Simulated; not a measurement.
# CaBe3F6: one candidate of a structure search, part 3 of 3

Where does this trial cell of CaBe3F6 go when cell and atoms are let free?

DFT PBE, scalar-relativistic, plane waves, PAW. Earlier steps stand in the parts before.

### 4 Another rough relaxation

The end of the coarse run is made exact in the group found at a tolerance of 0.06 Å and reduced to its primitive cell.

Input file input.yaml:

```yaml
crystal:
  lattice:
    - [5.1092131078, 2.9498055631, 1.5090181257]
    - [-5.1092131078, 2.9498055631, 1.5090181257]
    - [0.0, -5.8996111263, 1.5090181257]
  atoms:
    - { symbol: Ca, position: [0.6368332121, 0.6368332121, 0.6368332121] }
    - { symbol: Be, position: [0.5232944772, 0.5232944772, 0.0486464766] }
    - { symbol: Be, position: [0.0486464766, 0.5232944772, 0.5232944772] }
    - { symbol: Be, position: [0.5232944772, 0.0486464766, 0.5232944772] }
    - { symbol: F, position: [0.3372509537, 0.5654315371, 0.7965139676] }
    - { symbol: F, position: [0.7965139676, 0.5654315371, 0.3372509537] }
    - { symbol: F, position: [0.5654315371, 0.3372509537, 0.7965139676] }
    - { symbol: F, position: [0.5654315371, 0.7965139676, 0.3372509537] }
    - { symbol: F, position: [0.7965139676, 0.3372509537, 0.5654315371] }
    - { symbol: F, position: [0.3372509537, 0.7965139676, 0.5654315371] }
basis:
  ecutwfc: 420
kpoints:
  mp_grid: { grid: [6, 6, 6] }
hamiltonian:
  xc: pbe
scf:
  occupations: { method: gaussian, width: 0.1 }
  lower_state_search: "off"
output:
  forces: true
  stress: true
  eigenvalues: true
relax:
  adjacent_minimum: "off"
  f_tol: 0.04
  max_steps: 70
  cell: { stress_tol: 0.4 }
```

Run with:

```console
> dft run input.yaml --threads 1 --pin off --max-ram 2560MiB --backend cpu --events-out ev --progress --plain --runs-dir out
```

Output (excerpt; [...] marks lines left out):

```text
[...]
relax step   2: F+E_penalty+E_count = -6952.94798274 eV  Δ(F+E_penalty+E_count) = -9.187e-9 eV  max|allowed force component| = 1.707e-2 eV/Å  Δτ_max = 0.0000 Å  P = +0.073 GPa  Ω = 136.456 Å³  stress off target by 1.81e-1 GPa  SCF on the basis re-selected at this cell (its energy is not [...]
SCF converged after 4 iterations
Free energy (F): -6952.947983 eV
[...]
E sigma→0 (E₀):  -6952.947144 eV
[...]
    - { symbol: F, position: [0.3372509537, 0.5654315371, 0.7965139676] }
    - { symbol: F, position: [0.7965139676000002, 0.5654315371000002, 0.33725095369999997] }
    - { symbol: F, position: [0.5654315371, 0.3372509537, 0.7965139676] }
    - { symbol: F, position: [0.5654315371000002, 0.7965139676000002, 0.33725095369999997] }
    - { symbol: F, position: [0.7965139676, 0.3372509537000001, 0.5654315371] }
    - { symbol: F, position: [0.3372509537000001, 0.7965139676, 0.5654315371] }
```

Wall time 35 s (1 thread of Arm Neoverse V1, shared host); peak memory 0.43 GiB.

### 5 Final relaxation

The end of the coarse run is made exact in the group found at a tolerance of 0.06 Å and reduced to its primitive cell.

Changes to input.yaml since step 4:

```diff
@@ -19,3 +19,3 @@
 kpoints:
-  mp_grid: { grid: [6, 6, 6] }
+  mp_grid: { grid: [12, 12, 12] }
 hamiltonian:
@@ -23,4 +23,3 @@
 scf:
-  occupations: { method: gaussian, width: 0.1 }
-  lower_state_search: "off"
+  occupations: { method: gaussian, width: 0.01 }
 output:
@@ -31,4 +30,4 @@
   adjacent_minimum: "off"
-  f_tol: 0.04
-  max_steps: 70
-  cell: { stress_tol: 0.4 }
+  f_tol: 0.01
+  max_steps: 80
+  cell: { stress_tol: 0.05 }
```

Run with:

```console
> dft run input.yaml --threads 1 --pin off --max-ram 2560MiB --backend cpu --events-out ev --progress --plain --runs-dir out
```

Output:

```text
Warning: RAYON_NUM_THREADS=1 ignored (pool sized by the plan → 1); use --threads N
[... 10 set-up lines as earlier in the session ...]
Crystal: 10 atoms, lattice volume = 136.456 Å³
Basis set: ecut = 420 eV, 2657 PW (Γ), exchange–correlation on 90×90×90 points (8 copies of the dense FFT grid, shifted against one another)
Bands: 39, of which v1, the nominal top of the filled ones, is band 29 counted from 1 (28 counted from 0)
[... 1 set-up line as earlier in the session ...]
Space group: R3m (ITA 160), of the structure as read, at distance tolerance 5.1e-5 Å
k-points: 189 of 1728 (time reversal used)
[... 10 set-up lines as earlier in the session ...]
SCF iter   1: F=—  HF=-6952.966431 eV  |F-HF|=—  |Δ(HF+E_count)|=         —  Δρ=4.92e-3  dr2=9.70e-2  ethr=1.77e-3  ⟨swp⟩=9.2  Hψ=38113  notcnv=0  defer=4
preconditioner: auto → Resta (q_TF=auto, 2.366 Å⁻¹)  ε∞=4.0  [insulator: Δε(μ)=0.195 eV  Ē_g=11.408 eV  σ=0.010 eV  W_gap=1.00  n_scr=36 (ndim 8)  ℏωp=19.6 eV  f_vac=0.066  D(μ)=0.00/eV (n_scr^D=0)  ε∞_Penn≈4.0]
SCF iter   2: F=—  HF=-6952.954979 eV  |F-HF|=—  |Δ(HF+E_count)|=   1.15e-2  Δρ=2.93e-3  dr2=4.14e-2  ethr=1.67e-4  ⟨swp⟩=2.0  Hψ=10106  notcnv=0  defer=668
SCF iter   3: F=—  HF=-6952.948984 eV  |F-HF|=—  |Δ(HF+E_count)|=   5.99e-3  Δρ=2.58e-3  dr2=5.17e-3  ethr=7.14e-5  ⟨swp⟩=2.7  Hψ=10896  notcnv=0  defer=668
SCF iter   4: F=—  HF=-6952.947668 eV  |F-HF|=—  |Δ(HF+E_count)|=   1.32e-3  Δρ=4.20e-4  dr2=3.52e-4  ethr=8.91e-6  ⟨swp⟩=2.0  Hψ=13529  notcnv=0  defer=687
SCF iter   5: F=—  HF=-6952.947733 eV  |F-HF|=—  |Δ(HF+E_count)|=   6.48e-5  Δρ=1.90e-4  dr2=7.28e-5  ethr=6.07e-7  ⟨swp⟩=2.5  Hψ=11864  notcnv=0  defer=687
SCF iter   6: F=—  HF=-6952.947888 eV  |F-HF|=—  |Δ(HF+E_count)|=   1.56e-4  Δρ=2.64e-5  dr2=1.51e-6  ethr=1.26e-7  ⟨swp⟩=2.0  Hψ=9907  notcnv=0  defer=687
SCF iter   7: F=—  HF=-6952.947889 eV  |F-HF|=—  |Δ(HF+E_count)|=   7.79e-7  Δρ=7.92e-6  dr2=1.10e-7  ethr=2.60e-9  ⟨swp⟩=2.0  Hψ=10842  notcnv=0  defer=687
SCF iter   8: F=-6952.947889 eV  HF=-6952.947889 eV  |F-HF|=2.75e-9  |Δ(HF+E_count)|=   3.92e-8  Δρ=1.34e-6  dr2=2.93e-9  ethr=1.72e-10  ⟨swp⟩=9.5  Hψ=30245  notcnv=0
SCF 1 converged in 8 iterations: F = -6952.947889 eV  dr2 = 2.93e-9
relax step   1: F+E_penalty+E_count = -6952.94788926 eV  Δ(F+E_penalty+E_count) = +0.000e0 eV  max|allowed force component| = 1.832e-2 eV/Å  Δτ_max = 0.0000 Å  P = +0.064 GPa  Ω = 136.456 Å³  (8 SCF iters, dr2 threshold 1.00e-7 eV, accepted)
Crystal: 10 atoms, lattice volume = 136.264 Å³
Basis set: ecut = 420 eV, 2645 PW (Γ), exchange–correlation on 90×90×90 points (8 copies of the dense FFT grid, shifted against one another)
[... 2 set-up lines as earlier in the session ...]
iter 1 solved again at ethr=9.50e-7 eV; its pass at ethr=3.10e-3 eV (dr2=5.51e-4 eV) is discarded
SCF iter   1: F=—  HF=-6952.949066 eV  |F-HF|=—  |Δ(HF+E_count)|=         —  Δρ=6.03e-4  dr2=5.65e-4  ethr=9.50e-7  ⟨swp⟩=3.0  Hψ=34116  notcnv=0
preconditioner: auto → Resta (q_TF=auto, 2.366 Å⁻¹)  ε∞=3.9  [insulator: Δε(μ)=0.076 eV  Ē_g=11.517 eV  σ=0.010 eV  W_gap=1.00  n_scr=36 (ndim 8)  ℏωp=19.6 eV  f_vac=0.065  D(μ)=0.00/eV (n_scr^D=0)  ε∞_Penn≈3.9]
SCF iter   2: F=—  HF=-6952.948901 eV  |F-HF|=—  |Δ(HF+E_count)|=   1.65e-4  Δρ=2.45e-4  dr2=1.03e-4  ethr=9.50e-7  ⟨swp⟩=2.0  Hψ=11928  notcnv=0
SCF iter   3: F=—  HF=-6952.948875 eV  |F-HF|=—  |Δ(HF+E_count)|=   2.61e-5  Δρ=5.87e-5  dr2=5.18e-6  ethr=1.77e-7  ⟨swp⟩=2.0  Hψ=11529  notcnv=0
SCF iter   4: F=—  HF=-6952.949049 eV  |F-HF|=—  |Δ(HF+E_count)|=   1.75e-4  Δρ=3.18e-5  dr2=9.12e-7  ethr=8.93e-9  ⟨swp⟩=2.0  Hψ=11529  notcnv=0
SCF iter   5: F=—  HF=-6952.949049 eV  |F-HF|=—  |Δ(HF+E_count)|=   1.11e-7  Δρ=7.65e-6  dr2=8.64e-8  ethr=1.57e-9  ⟨swp⟩=2.0  Hψ=11082  notcnv=0
SCF iter   6: F=-6952.949049 eV  HF=-6952.949049 eV  |F-HF|=4.69e-9  |Δ(HF+E_count)|=   9.26e-8  Δρ=1.38e-6  dr2=3.76e-9  ethr=1.20e-10  ⟨swp⟩=4.9  Hψ=25304  notcnv=0
SCF 2 converged in 6 iterations: F = -6952.949049 eV  dr2 = 3.76e-9
relax step   2: F+E_penalty+E_count = -6952.94904948 eV  Δ(F+E_penalty+E_count) = -1.160e-3 eV  max|allowed force component| = 9.756e-3 eV/Å  Δτ_max = 0.0058 Å  P = +0.057 GPa  Ω = 136.264 Å³  energy of the carried Pulay correction = +6.139e-4 eV  (6 SCF iters, dr2 threshold 6.95e-8 eV, accepted)
Crystal: 10 atoms, lattice volume = 136.244 Å³
iter 1 solved again at ethr=1.09e-6 eV; its pass at ethr=3.10e-3 eV (dr2=6.31e-4 eV) is discarded
SCF iter   1: F=—  HF=-6952.949407 eV  |F-HF|=—  |Δ(HF+E_count)|=         —  Δρ=6.84e-4  dr2=6.64e-4  ethr=1.09e-6  ⟨swp⟩=3.0  Hψ=37829  notcnv=0
preconditioner: auto → Resta (q_TF=auto, 2.366 Å⁻¹)  ε∞=3.9  [insulator: Δε(μ)=0.061 eV  Ē_g=11.520 eV  σ=0.010 eV  W_gap=1.00  n_scr=36 (ndim 8)  ℏωp=19.6 eV  f_vac=0.065  D(μ)=0.00/eV (n_scr^D=0)  ε∞_Penn≈3.9]
SCF iter   2: F=—  HF=-6952.949194 eV  |F-HF|=—  |Δ(HF+E_count)|=   2.13e-4  Δρ=2.67e-4  dr2=1.04e-4  ethr=1.09e-6  ⟨swp⟩=2.0  Hψ=11801  notcnv=0
SCF iter   3: F=—  HF=-6952.949163 eV  |F-HF|=—  |Δ(HF+E_count)|=   3.14e-5  Δρ=6.38e-5  dr2=4.11e-6  ethr=1.80e-7  ⟨swp⟩=2.0  Hψ=11529  notcnv=0
SCF iter   4: F=—  HF=-6952.949343 eV  |F-HF|=—  |Δ(HF+E_count)|=   1.81e-4  Δρ=3.06e-5  dr2=7.28e-7  ethr=7.08e-9  ⟨swp⟩=2.0  Hψ=12852  notcnv=0
SCF iter   5: F=—  HF=-6952.949343 eV  |F-HF|=—  |Δ(HF+E_count)|=   1.27e-7  Δρ=6.12e-6  dr2=3.35e-8  ethr=1.26e-9  ⟨swp⟩=2.0  Hψ=11381  notcnv=0
SCF iter   6: F=-6952.949343 eV  HF=-6952.949343 eV  |F-HF|=1.57e-9  |Δ(HF+E_count)|=   5.75e-8  Δρ=8.59e-7  dr2=1.37e-9  ethr=3.42e-11  ⟨swp⟩=5.0  Hψ=25678  notcnv=0
SCF 3 converged in 6 iterations: F = -6952.949343 eV  dr2 = 1.37e-9
relax step   3: F+E_penalty+E_count = -6952.94934328 eV  Δ(F+E_penalty+E_count) = -2.938e-4 eV  max|allowed force component| = 9.409e-3 eV/Å  Δτ_max = 0.0071 Å  P = +0.008 GPa  Ω = 136.244 Å³  energy of the carried Pulay correction = +6.759e-4 eV  (6 SCF iters, dr2 threshold 1.99e-8 eV, accepted)
Crystal: 10 atoms, lattice volume = 136.315 Å³
iter 1 solved again at ethr=1.65e-6 eV; its pass at ethr=3.10e-3 eV (dr2=9.60e-4 eV) is discarded
SCF iter   1: F=—  HF=-6952.949453 eV  |F-HF|=—  |Δ(HF+E_count)|=         —  Δρ=8.29e-4  dr2=1.03e-3  ethr=1.65e-6  ⟨swp⟩=3.0  Hψ=37245  notcnv=0
preconditioner: auto → Resta (q_TF=auto, 2.366 Å⁻¹)  ε∞=3.9  [insulator: Δε(μ)=0.050 eV  Ē_g=11.524 eV  σ=0.010 eV  W_gap=1.00  n_scr=36 (ndim 8)  ℏωp=19.6 eV  f_vac=0.065  D(μ)=0.00/eV (n_scr^D=0)  ε∞_Penn≈3.9]
SCF iter   2: F=—  HF=-6952.949105 eV  |F-HF|=—  |Δ(HF+E_count)|=   3.48e-4  Δρ=3.13e-4  dr2=1.58e-4  ethr=1.65e-6  ⟨swp⟩=2.0  Hψ=13066  notcnv=0
SCF iter   3: F=—  HF=-6952.949058 eV  |F-HF|=—  |Δ(HF+E_count)|=   4.66e-5  Δρ=7.26e-5  dr2=5.78e-6  ethr=2.73e-7  ⟨swp⟩=2.0  Hψ=11529  notcnv=0
SCF iter   4: F=—  HF=-6952.949087 eV  |F-HF|=—  |Δ(HF+E_count)|=   2.85e-5  Δρ=2.48e-5  dr2=4.82e-7  ethr=9.97e-9  ⟨swp⟩=2.0  Hψ=12852  notcnv=0
SCF iter   5: F=—  HF=-6952.949243 eV  |F-HF|=—  |Δ(HF+E_count)|=   1.57e-4  Δρ=6.89e-6  dr2=4.95e-8  ethr=8.30e-10  ⟨swp⟩=2.0  Hψ=12037  notcnv=0
SCF iter   6: F=—  HF=-6952.949243 eV  |F-HF|=—  |Δ(HF+E_count)|=   5.14e-8  Δρ=1.13e-6  dr2=2.62e-9  ethr=8.53e-11  ⟨swp⟩=2.0  Hψ=11167  notcnv=0
SCF iter   7: F=—  HF=-6952.949243 eV  |F-HF|=—  |Δ(HF+E_count)|=   2.35e-9  Δρ=2.34e-7  dr2=1.38e-10  ethr=4.51e-12  ⟨swp⟩=2.0  Hψ=10085  notcnv=0
SCF iter   8: F=-6952.949243 eV  HF=-6952.949243 eV  |F-HF|=5.46e-12  |Δ(HF+E_count)|=  1.18e-10  Δρ=4.51e-8  dr2=3.34e-12  ethr=1.00e-12  ⟨swp⟩=4.0  Hψ=22267  notcnv=0
SCF 4 converged in 8 iterations: F = -6952.949243 eV  dr2 = 3.34e-12
relax step   4: F+E_penalty+E_count = -6952.94924349 eV  Δ(F+E_penalty+E_count) = +9.979e-5 eV  max|allowed force component| = 9.777e-3 eV/Å  Δτ_max = 0.0091 Å  P = -0.026 GPa  Ω = 136.315 Å³  energy of the carried Pulay correction = +4.484e-4 eV  (8 SCF iters, accepted)
Initial wavefunctions: pseudopotential atomic-orbital guess (no wavefunctions were taken with the density)
iter 1 solved again at ethr=1.26e-6 eV; its pass at ethr=3.10e-3 eV (dr2=7.28e-4 eV) is discarded
SCF iter   1: F=—  HF=-6952.948651 eV  |F-HF|=—  |Δ(HF+E_count)|=         —  Δρ=6.03e-5  dr2=4.55e-7  ethr=1.26e-6  ⟨swp⟩=3.2  Hψ=55620  notcnv=0
eigensolver tolerance schedule: the retry pair's looser diagonalisation over-reported the residual by 1600.21 of it (diagonalisation noise at 1.84 of the residual, at the tolerance the schedule requests for it); recorded, not acted on — ethr = c·dr2/N_el stays at c = 1.0e-1
preconditioner: auto → Resta (q_TF=auto, 2.366 Å⁻¹)  ε∞=3.9  [insulator: Δε(μ)=0.050 eV  Ē_g=11.525 eV  σ=0.010 eV  W_gap=1.00  n_scr=36 (ndim 8)  ℏωp=19.6 eV  f_vac=0.065  D(μ)=0.00/eV (n_scr^D=0)  ε∞_Penn≈3.9]
SCF iter   2: F=—  HF=-6952.948865 eV  |F-HF|=—  |Δ(HF+E_count)|=   2.14e-4  Δρ=3.07e-5  dr2=1.21e-7  ethr=7.84e-10  ⟨swp⟩=2.1  Hψ=12879  notcnv=0
SCF iter   3: F=—  HF=-6952.948876 eV  |F-HF|=—  |Δ(HF+E_count)|=   1.05e-5  Δρ=5.24e-6  dr2=1.70e-8  ethr=2.09e-10  ⟨swp⟩=2.1  Hψ=12650  notcnv=0
SCF iter   4: F=—  HF=-6952.948876 eV  |F-HF|=—  |Δ(HF+E_count)|=   2.23e-8  Δρ=7.35e-7  dr2=2.56e-10  ethr=2.93e-11  ⟨swp⟩=2.0  Hψ=11286  notcnv=0
SCF iter   5: F=-6952.948876 eV  HF=-6952.948876 eV  |F-HF|=1.56e-10  |Δ(HF+E_count)|=  7.58e-10  Δρ=3.32e-7  dr2=7.28e-11  ethr=1.00e-12  ⟨swp⟩=4.0  Hψ=22049  notcnv=0
SCF 5 converged in 5 iterations: F = -6952.948876 eV  dr2 = 7.28e-11
relax step   5: F+E_penalty+E_count = -6952.94887575 eV  Δ(F+E_penalty+E_count) = +3.677e-4 eV  max|allowed force component| = 9.739e-3 eV/Å  Δτ_max = 0.0000 Å  P = -0.033 GPa  Ω = 136.315 Å³  stress off target by 4.54e-2 GPa  SCF on the basis re-selected at this cell (its energy is not comparable with the rows above)  (5 SCF iters)
basis re-selected at this cell: Δ(F+E_penalty+E_count) = +3.677e-4 eV, ΔP = -0.006 GPa vs the last step (what re-selecting the basis moved, of the pressure what is left beyond the Pulay correction that the steps carried, after the strain that the cell walked since its last selection, with what the two solves' SCF thresholds leave and, on support functions, any second-order correction that the steps lacked; it is no measure of the basis error at this ecutwfc). This SCF's stress stands 4.54e-2 GPa from its target on what of the cell is left free (relax.cell.stress_tol is 5.00e-2 GPa) and its largest allowed force component is 9.74e-3 eV/Å (relax.f_tol is 1.00e-2 eV/Å): within both
SCF converged after 5 iterations
Free energy (F): -6952.948876 eV
Harris-Foulkes:  -6952.948876 eV  (|F-HF|=1.56e-10)
Internal energy: -6952.948876 eV  (E = F + TS)
E sigma→0 (E₀):  -6952.948876 eV
Entropy (-TS):   -0.000000 eV (-0.000 meV/atom)
Fermi energy:    6.471732 eV
--- Per-component energies (eV) ---
  E_band       = -522.351408
  E_kinetic    = 1576.831124
  E_local      = -5463.328012  (includes V_loc(G=0)·N_el)
  E_nonlocal   = 516.010488
  E_hartree    = 2078.720321
  E_xc         = -671.589170
  E_vxc        = -842.562029  (∫ρ·V_xc dr)
  E_paw        = -2241.255433  (= ΣΔE_a)
  E_vpaw       = -466.756441  (= ΣTr[D̂ρ^β])
  E_aug_tail   = 0.012469  (compensation charges beyond the density's cutoff)
  E_ewald      = -2748.350662
  E_smearing   = -0.000000  (= −TS)
  E_closure    = 0.000000  (closes the sum)
  Σ components = -6952.948876   (vs F -6952.948876, Δ=0.00e0)
--- Forces (eV/Å), atoms counted from 1 ---
  atom   1  Ca     0.00000000    -0.00000000     0.00361164
  atom   2  Be     0.00000000     0.00973934     0.00761362
  atom   3  Be    -0.00843451    -0.00486967     0.00761362
  atom   4  Be     0.00843451    -0.00486967     0.00761362
  atom   5  F     -0.00097842    -0.00024784    -0.00440812
  atom   6  F     -0.00027458     0.00097125    -0.00440812
  atom   7  F      0.00097842    -0.00024784    -0.00440812
  atom   8  F      0.00027458     0.00097125    -0.00440812
  atom   9  F      0.00070384    -0.00072342    -0.00440812
  atom  10  F     -0.00070384    -0.00072342    -0.00440812
  max |Σ_I F_I| component: 3.75e-6 eV/Å
--- Stress (GPa, compression-positive) ---
       -0.026300       0.000000       0.000000
        0.000000      -0.026300       0.000000
        0.000000       0.000000      -0.045353
  P = ⅓ Tr σ = -0.0327 GPa (-0.327 kbar)
--- Band table (eV; the first three rows and the last of 189) ---
  k-point 0: bands = ["-36.2560", "-22.0141", "-21.4175", "-21.4175", "-21.2181", "-20.8006", "-20.8006", "-17.1836", "-17.1836", "-17.1632", "-5.1814", "-5.1814", "-5.0270", "-4.7142", "-4.7142", "-3.7241", "-2.9072", "-2.9072", "-2.4421", "-2.3803", "-1.9214", "-1.9214", "-1.5672", "-1.4777", "-1.4777", "-1.1581", "-1.1581", "-1.1048", "4.3044", "7.3567", "7.3567", "8.3972", "8.9137", "8.9137", "9.7857", "9.7857", "10.1242", "10.7348", "10.7348"]
  k-point 1: bands = ["-36.2559", "-22.0069", "-21.4350", "-21.4152", "-21.2181", "-20.8034", "-20.7885", "-17.1852", "-17.1828", "-17.1641", "-5.2564", "-5.2355", "-4.9741", "-4.7141", "-4.6190", "-3.7257", "-2.9465", "-2.9021", "-2.4360", "-2.4148", "-1.9120", "-1.8916", "-1.5739", "-1.4925", "-1.4786", "-1.1619", "-1.1611", "-1.0981", "4.4013", "7.2979", "7.3699", "8.4760", "8.9046", "8.9419", "9.7811", "9.7827", "10.0642", "10.6935", "10.8020"]
  k-point 2: bands = ["-36.2558", "-21.9854", "-21.4821", "-21.4089", "-21.2180", "-20.8112", "-20.7576", "-17.1897", "-17.1804", "-17.1666", "-5.3937", "-5.3239", "-4.8903", "-4.7132", "-4.4223", "-3.7303", "-3.0472", "-2.8907", "-2.5002", "-2.4113", "-1.8941", "-1.8173", "-1.6102", "-1.5369", "-1.4656", "-1.1725", "-1.1666", "-1.0829", "4.6770", "7.1776", "7.3998", "8.6609", "8.8719", "9.0041", "9.7449", "9.7872", "9.9467", "10.6210", "10.9684"]
  k-point 188: bands = ["-36.2553", "-21.7345", "-21.7345", "-21.3398", "-21.2357", "-21.2357", "-20.3338", "-17.2046", "-17.2046", "-17.1761", "-6.2369", "-5.1066", "-5.1066", "-4.2559", "-3.2398", "-3.2398", "-3.0601", "-3.0601", "-2.8056", "-2.8056", "-2.5748", "-2.4384", "-1.6245", "-1.6245", "-1.2042", "-1.2042", "-1.0740", "-0.7044", "6.4477", "6.9299", "6.9299", "8.9092", "9.4298", "9.4298", "9.5998", "9.6990", "9.6990", "10.0720", "10.0720"]
--- Relaxed structure (4 steps of the walk, 4 accepted, 1 SCFs on fresh bases) ---
  F+E_penalty+E_count = -6952.94887575 eV   max|allowed force component| = 9.739e-3 eV/Å   (the final SCF, on the basis selected at the relaxed cell)
  cell:  # Å, volume = 136.3155 Å³
    - [5.122792501568102, 2.957645629766379, 1.4994809188273759]
    - [-5.122792501568102, 2.957645629766379, 1.4994809188273759]
    - [-3.736511432520582e-19, -5.9152912595824425, 1.4994809187293763]
  atoms:
    - { symbol: Ca, position: [0.6319908896016746, 0.6319908896016746, 0.6319908896016745] }
    - { symbol: Be, position: [0.5245667981500095, 0.5245667981500095, 0.04903533124039411] }
    - { symbol: Be, position: [0.04903533124039411, 0.5245667981500095, 0.5245667981500094] }
    - { symbol: Be, position: [0.5245667981500095, 0.04903533124039411, 0.5245667981500094] }
    - { symbol: F, position: [0.33785746946398876, 0.5657689943898391, 0.7965244075251284] }
    - { symbol: F, position: [0.7965244075251288, 0.5657689943898393, 0.3378574694639888] }
    - { symbol: F, position: [0.5657689943898391, 0.33785746946398876, 0.7965244075251284] }
    - { symbol: F, position: [0.5657689943898393, 0.7965244075251288, 0.3378574694639888] }
    - { symbol: F, position: [0.7965244075251284, 0.33785746946398887, 0.5657689943898391] }
    - { symbol: F, position: [0.33785746946398887, 0.7965244075251284, 0.5657689943898391] }
```

It took 8.5 min on 1 thread of Arm Neoverse V1, shared host; peak memory 0.94 GiB.

Step by step:

```csv
step,energy from step 1 (eV/cell),largest force component (eV/Å),pressure (GPa),volume (Å³)
1,0.0000,0.0183,0.06,136.46
2,-0.0012,0.0098,0.06,136.26
3,-0.0015,0.0094,0.01,136.24
4,-0.0014,0.0098,-0.03,136.32
5,-0.0010,0.0097,-0.03,136.32
```

Step 1 is the start. Step 5 repeats the geometry before it on a plane-wave basis chosen anew for that cell, so its energy need not be comparable with the rows above.

Lengths and angles in the start's conventional setting:

|  | before | after | change |
| --- | --- | --- | --- |
| a (Å) | 10.218 | 10.246 | +0.3 % |
| b (Å) | 10.218 | 10.246 | +0.3 % |
| c (Å) | 4.527 | 4.498 | -0.6 % |
| volume (Å³/atom) | 13.65 | 13.63 | -0.1 % |
| shortest distance (Å) | 1.680 | 1.681 | +0.1 % |
| space group (0.01 Å) | R3m | R3m | same |

The run keeps the 6 symmetry operations of the start, so it could not have lowered the symmetry.

### 6 Outcome

What follows sums up all 3 parts. Changes of volume or cell count from the first structure of part 1.

```
                                                              quantity                                                                         value
                                symmetry at the end (tolerance 0.02 Å)                                                     space group R3m (No. 160)
                                                     conventional cell  a = 10.246 Å, b = 10.246 Å, c = 4.498 Å, α = 90.00°, β = 90.00°, γ = 120.00°
                                                                volume                                                                 13.63 Å³/atom
energy over the elements (uncorrected; H, N, O, F and Cl as molecules)                                                                 -2.42 eV/atom
                                                       gap on the mesh                                                                       0.05 eV
```

What this shows: The space group R3m (No. 160) is kept, and the volume per atom grows by 45.4 % from the first guess. It lies below the elements, which doesn't yet make it stable: competing phases were not computed in this session. No finished test with a distortion of lower symmetry is shown, so the end may be a saddle point.
